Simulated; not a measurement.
# InHO2: ab initio molecular dynamics, part 2 of 2

The task, for InHO2: run short molecular dynamics at set temperatures.

DFT PBEsol, scalar-relativistic, plane waves, PAW.

## (7) A check of the last frame with more k-points

Contents of input.yaml:

```yaml
crystal:
  lattice:
    - [-3.3755559775, 4.7071973265, 0.0]
    - [-3.3755559775, -4.7071973265, 0.0]
    - [3.3755559775, 0.0, 5.4297934073]
  atoms:
    - { symbol: In, position: [0.8808228381, 0.1260792363, 0.994250666] }
    - { symbol: In, position: [0.3602663736, 0.6342438717, 0.9958196729] }
    - { symbol: In, position: [0.6402293941, 0.3712401203, 0.4954829215] }
    - { symbol: In, position: [0.1137260254, 0.8609547909, 0.5057407891] }
    - { symbol: H, position: [0.1396251102, 0.3601241592, 0.5155453466] }
    - { symbol: H, position: [0.5844207574, 0.797453811, 0.496083407] }
    - { symbol: H, position: [0.9049949757, 0.6429750142, 0.9586795866] }
    - { symbol: H, position: [0.3932177316, 0.1870311119, 0.0377511914] }
    - { symbol: O, position: [0.1819771631, 0.2149584015, 0.3990633565] }
    - { symbol: O, position: [0.6394815342, 0.6492403734, 0.3683713359] }
    - { symbol: O, position: [0.7197364088, 0.6718980049, 0.8368161853] }
    - { symbol: O, position: [0.2030780941, 0.198630472, 0.8811977768] }
    - { symbol: O, position: [0.0510708527, 0.5411169061, 0.6316868368] }
    - { symbol: O, position: [0.6271910698, 0.0808663843, 0.6596878735] }
    - { symbol: O, position: [0.5687889573, 0.0994798186, 0.1466399481] }
    - { symbol: O, position: [0.0443159532, 0.5997667182, 0.1414674841] }
basis:
  ecutwfc: 420
kpoints:
  mp_grid: { grid: [6, 6, 6] }
hamiltonian:
  xc: pbesol
scf:
  occupations: { method: fermi_dirac, width: 0.2241 }
output:
  forces: true
  stress: true
  eigenvalues: true
  populations: true
```

The run is started by

```
$ dft run input.yaml --threads 4 --pin off --max-ram 5120MiB --backend cpu --events-out ev --progress --plain --runs-dir out
```

Output:

```text
Warning: RAYON_NUM_THREADS=4 ignored (pool sized by the plan → 4); use --threads N
band count auto-derived: 71 (N_el = 104.0; filled up to band 52; 68 by the electrons, moments and atoms)
Engine: dft, aarch64-unknown-linux-gnu
Pseudopotentials: kind: paw
Pseudopotential: In, paw, valence charge 13, recommended cutoff 420 eV (normal), In.paw
Pseudopotential: H, paw, valence charge 1, recommended cutoff 420 eV (normal), H.paw
Pseudopotential: O, paw, valence charge 6, recommended cutoff 420 eV (normal), O.paw
Functional definition: PBEsol
  exchange = pbesol_x
  correlation = pbesol_c
Crystal: 16 atoms, lattice volume = 172.552 Å³
Basis set: ecut = 420 eV, 3395 PW (Γ), exchange–correlation on 80×80×90 points (8 copies of the dense FFT grid, shifted against one another)
Bands: 71, of which v1, the nominal top of the filled ones, is band 52 counted from 1 (51 counted from 0)
Symmetry: 1 space group operations
Space group: P1 (ITA 1), of the structure as read, at distance tolerance 5.6e-5 Å
k-points: 112 of 216 (time reversal used)
Non-local potential: In, projectors of the file, l = 0: 2, l = 1: 2, l = 2: 2, l = 3: 2
Non-local potential: H, projectors of the file, l = 0: 2, l = 1: 1
Non-local potential: O, projectors of the file, l = 0: 2, l = 1: 2, l = 2: 1
PAW form: soft (Blöchl's): semilocal exchange-correlation on the pseudo side does not see the compensation charge
PAW frozen core: In, regenerated for the run's functional, and the local potential with it (the file was generated under x = pbe(κ = 0.804, μ = 0.2195149727645171), c = pbe(β = 0.06672455060314922))
PAW frozen core: O, regenerated for the run's functional, and the local potential with it (the file was generated under x = pbe(κ = 0.804, μ = 0.2195149727645171), c = pbe(β = 0.06672455060314922))
PAW one-centre angular grid: In, 590 points (default); XC on 64 Gauss nodes
PAW one-centre angular grid: H, 110 points (default); XC on 64 Gauss nodes
PAW one-centre angular grid: O, 110 points (default); XC on 64 Gauss nodes
Initial density: superposition of atomic densities (neutral atoms: chi_scale 0, normalization atom), corrected by the library's trained network
Initial wavefunctions: pseudopotential atomic-orbital guess
Functional: x = pbesol(κ = 0.804, μ = 0.12345679012345678), c = pbesol(β = 0.046)
SCF iter   1: F=—  HF=-26651.150460 eV  |F-HF|=—  |Δ(HF+E_count)|=         —  Δρ=1.55e-2  dr2=3.62e-1  ethr=1.77e-3  ⟨swp⟩=5.8  Hψ=31300  notcnv=0  defer=235
preconditioner: auto → Resta (q_TF=auto, 2.508 Å⁻¹)  ε∞=3.9  [insulator: Δε(μ)=0.628 eV  Ē_g=16.975 eV  σ=0.224 eV  W_gap=0.60  n_scr=44 (ndim 8)  ℏωp=28.8 eV  f_vac=0.029  D(μ)=0.18/eV (n_scr^D=0)  ε∞_Penn≈3.9]
SCF iter   2: F=—  HF=-26651.058243 eV  |F-HF|=—  |Δ(HF+E_count)|=   9.22e-2  Δρ=3.91e-3  dr2=1.61e-2  ethr=3.48e-4  ⟨swp⟩=2.0  Hψ=11298  notcnv=0  defer=278
SCF iter   3: F=—  HF=-26651.055162 eV  |F-HF|=—  |Δ(HF+E_count)|=   3.08e-3  Δρ=1.48e-3  dr2=3.63e-3  ethr=1.55e-5  ⟨swp⟩=2.0  Hψ=10099  notcnv=0  defer=278
SCF iter   4: F=—  HF=-26651.054954 eV  |F-HF|=—  |Δ(HF+E_count)|=   2.08e-4  Δρ=1.04e-3  dr2=1.65e-3  ethr=3.49e-6  ⟨swp⟩=2.3  Hψ=11168  notcnv=0  defer=278
SCF iter   5: F=—  HF=-26651.054718 eV  |F-HF|=—  |Δ(HF+E_count)|=   2.36e-4  Δρ=2.22e-4  dr2=8.28e-5  ethr=1.59e-6  ⟨swp⟩=2.0  Hψ=10066  notcnv=0  defer=278
SCF iter   6: F=—  HF=-26651.054779 eV  |F-HF|=—  |Δ(HF+E_count)|=   6.13e-5  Δρ=1.26e-4  dr2=2.60e-5  ethr=7.96e-8  ⟨swp⟩=2.0  Hψ=9979  notcnv=0  defer=278
SCF iter   7: F=—  HF=-26651.054780 eV  |F-HF|=—  |Δ(HF+E_count)|=   2.55e-7  Δρ=4.07e-5  dr2=3.07e-6  ethr=2.50e-8  ⟨swp⟩=2.0  Hψ=9506  notcnv=0  defer=278
SCF iter   8: F=—  HF=-26651.054782 eV  |F-HF|=—  |Δ(HF+E_count)|=   2.35e-6  Δρ=1.48e-5  dr2=3.57e-7  ethr=2.96e-9  ⟨swp⟩=2.0  Hψ=10870  notcnv=0  defer=278
SCF iter   9: F=—  HF=-26651.054782 eV  |F-HF|=—  |Δ(HF+E_count)|=   1.07e-7  Δρ=8.49e-6  dr2=1.07e-7  ethr=9.62e-11  ⟨swp⟩=11.4  Hψ=34228  notcnv=0
SCF iter  10: F=-26651.054782 eV  HF=-26651.054782 eV  |F-HF|=7.95e-9  |Δ(HF+E_count)|=   2.43e-9  Δρ=2.33e-6  dr2=8.97e-9  ethr=9.62e-11  ⟨swp⟩=4.0  Hψ=21982  notcnv=0
SCF 1 converged in 10 iterations: F = -26651.054782 eV  dr2 = 8.97e-9
SCF converged after 10 iterations
Free energy (F): -26651.054782 eV
Harris-Foulkes:  -26651.054782 eV  (|F-HF|=7.95e-9)
Internal energy: -26651.012580 eV  (E = F + TS)
E sigma→0 (E₀):  -26651.033681 eV
Entropy (-TS):   -0.042202 eV (-2.638 meV/atom)
Fermi energy:    7.557077 eV
--- Per-component energies (eV) ---
  E_band       = -207.007851
  E_kinetic    = 2413.372270
  E_local      = -7176.511358  (includes V_loc(G=0)·N_el)
  E_nonlocal   = 1880.266260
  E_hartree    = 2692.201603
  E_xc         = -1458.818342
  E_vxc        = -1177.700487  (∫ρ·V_xc dr)
  E_paw        = -17577.475966  (= ΣΔE_a)
  E_vpaw       = -1530.854417  (= ΣTr[D̂ρ^β])
  E_aug_tail   = 0.015779  (compensation charges beyond the density's cutoff)
  E_ewald      = -7425.288738
  E_core_change = 1.225913  (= ΣΔE_core)
  E_smearing   = -0.042202  (= −TS)
  E_closure    = 0.000000  (closes the sum)
  Σ components = -26651.054782   (vs F -26651.054782, Δ=0.00e0)
--- Forces (eV/Å), atoms counted from 1 ---
  atom   1  In     0.31520864    -0.39760104     0.88641076
  atom   2  In    -0.39107351    -0.07540509     0.46981704
  atom   3  In     3.37165399     0.53686689     0.53284690
  atom   4  In    -0.97868508    -0.17487062     0.13405801
  atom   5  H     -0.05847166     0.35926296    -0.77660175
  atom   6  H     -1.43657966     1.11879580    -0.69452208
  atom   7  H      1.26536147    -1.47367450     0.46768215
  atom   8  H      0.28745718     0.31019473    -1.44942610
  atom   9  O      0.54408004     0.31829753    -0.40896829
  atom  10  O     -1.65980124    -3.09847993     0.06747299
  atom  11  O     -0.03256848    -0.31854516     1.87072374
  atom  12  O     -0.26038145     1.54594630     1.01754643
  atom  13  O     -2.31691172     1.01089720     1.23337233
  atom  14  O      1.54973114    -0.50456701    -1.58712814
  atom  15  O      0.48856642    -0.00427022    -1.39506540
  atom  16  O     -0.68759069     0.84715919    -0.36822858
  max |Σ_I F_I| component: 1.00e-5 eV/Å
--- Stress (GPa, compression-positive) ---
       -7.751153      -0.080632      -0.152858
       -0.080632     -11.561728       0.630776
       -0.152858       0.630776      -8.663770
  P = ⅓ Tr σ = -9.3256 GPa (-93.256 kbar)
--- Band table (eV; the first three rows and the last of 112) ---
  k-point 0: bands = ["-11.6280", "-11.1224", "-11.0214", "-10.7076", "-10.0224", "-10.0205", "-9.5610", "-9.3742", "-6.3426", "-6.2325", "-6.2077", "-6.1963", "-6.1319", "-6.1022", "-6.0895", "-6.0631", "-6.0609", "-5.8328", "-5.6676", "-5.6591", "-5.6472", "-5.5149", "-5.4660", "-5.2995", "-5.2823", "-5.2691", "-5.0365", "-4.8113", "0.3669", "1.1342", "1.3800", "1.4967", "1.6554", "1.9267", "1.9838", "2.9287", "3.6396", "3.8815", "3.9519", "4.3485", "4.7102", "4.8831", "5.0191", "5.2520", "5.5158", "5.6319", "5.7109", "5.9892", "6.0335", "6.1729", "6.2791", "6.3935", "7.3888", "10.7131", "11.1570", "12.5855", "13.1216", "13.6216", "14.1923", "14.5079", "15.2480", "15.5699", "16.0816", "16.1797", "16.4841", "17.1522", "17.3751", "17.5918", "17.8201", "18.4893", "18.6438"]
  k-point 1: bands = ["-11.5836", "-11.1452", "-11.0349", "-10.7355", "-10.0216", "-9.9890", "-9.5794", "-9.3810", "-6.3159", "-6.2288", "-6.2094", "-6.1939", "-6.1477", "-6.1096", "-6.0944", "-6.0646", "-6.0485", "-5.8705", "-5.6690", "-5.6596", "-5.6505", "-5.5748", "-5.3985", "-5.2916", "-5.2845", "-5.2680", "-5.0040", "-4.8235", "0.4175", "1.2091", "1.4442", "1.5065", "1.6729", "1.9705", "2.0830", "3.1076", "3.4925", "3.6613", "3.9513", "4.2139", "4.3686", "4.7374", "5.1517", "5.2472", "5.4727", "5.5553", "5.7180", "5.9310", "6.0232", "6.1219", "6.2328", "6.3519", "7.9865", "10.7450", "11.2802", "12.7358", "13.0437", "13.8128", "14.2326", "14.6296", "15.3074", "15.5960", "16.0007", "16.2198", "16.4115", "16.9691", "17.3736", "17.6569", "17.8812", "18.3780", "18.6185"]
  k-point 2: bands = ["-11.4732", "-11.2010", "-11.0670", "-10.7833", "-10.0279", "-9.9669", "-9.5848", "-9.3879", "-6.2707", "-6.2228", "-6.2174", "-6.1941", "-6.1783", "-6.1308", "-6.0989", "-6.0589", "-6.0376", "-5.9255", "-5.6698", "-5.6629", "-5.6574", "-5.5765", "-5.3866", "-5.2860", "-5.2700", "-5.2608", "-4.9528", "-4.8414", "0.5478", "1.1553", "1.5647", "1.7036", "1.7944", "2.2725", "2.3891", "2.9496", "3.1082", "3.5683", "3.6836", "3.8832", "4.1109", "4.6144", "5.0476", "5.1025", "5.3014", "5.5430", "5.7455", "5.8780", "6.0628", "6.1361", "6.2027", "6.3341", "9.0204", "10.6421", "11.5125", "12.6489", "13.4470", "14.1050", "14.3222", "14.8249", "15.4855", "15.6050", "15.9220", "16.0672", "16.3831", "16.7185", "17.4291", "17.6494", "17.9882", "18.1204", "18.4781"]
  k-point 111: bands = ["-11.2089", "-11.0420", "-10.9077", "-10.6631", "-10.3575", "-10.3315", "-9.7633", "-9.5368", "-6.2600", "-6.2194", "-6.2015", "-6.1674", "-6.1242", "-6.0946", "-6.0849", "-6.0632", "-6.0049", "-5.9602", "-5.6582", "-5.6571", "-5.6401", "-5.4801", "-5.3165", "-5.2956", "-5.2774", "-5.2514", "-5.0537", "-4.8091", "1.0080", "1.0849", "1.2306", "1.6112", "1.9826", "2.0825", "2.3426", "2.5361", "3.7226", "3.8271", "4.1580", "4.2656", "4.5360", "4.5755", "4.6942", "4.8838", "5.0707", "5.3257", "5.6179", "5.7074", "5.8861", "5.9760", "6.2061", "6.2732", "10.4477", "10.6375", "11.6700", "12.1357", "12.3265", "12.9209", "14.0493", "15.0134", "15.7561", "15.8740", "16.2117", "16.3287", "16.8667", "17.0610", "17.2236", "17.4173", "17.9725", "18.2780", "18.3921"]
--- Löwdin populations: 16 sites ---
  site symbol       q [e]
     0     In     11.9018
     1     In     11.9096
     2     In     11.8528
     3     In     11.9056
     4      H      0.6522
     5      H      0.6597
     6      H      0.6623
     7      H      0.6637
     8      O      6.6584
     9      O      6.6617
    10      O      6.6798
    11      O      6.6561
    12      O      6.7078
    13      O      6.7161
    14      O      6.6829
    15      O      6.6892
  spilling = 0.003271 (of n_electrons = 104.000000)
```

Run time: 88 s. Hardware: 4 threads of an Arm CPU, shared host.

The SCF converged, but the job hit its time limit in the analysis after it, so its record is incomplete and it isn't used below.

## (8) Results

This closing draws on all 2 parts.

```
                                                 quantity                       value
               mean temperature, second half (2600 K run)        1338 K, spread 177 K
                  mean pressure, second half (2600 K run)                    -6.1 GPa
mean potential energy above the perfect cell (2600 K run)                187 meV/atom
       mean square move, first to last frame (2600 K run)  H 0.11, In 0.01, O 0.04 Å²
      largest change of the conserved energy (2600 K run)               0.13 meV/atom
```

**Reading.** Over the second half of the 2600 K run the temperature averages 1338 K, with a standard deviation of 177 K; without a thermostat part of the starting kinetic energy has gone into potential energy. The conserved energy moves by 0.13 meV/atom, 0.0 % of the kinetic energy at the starting temperature, which is small. The trajectories are far too short for converged averages.
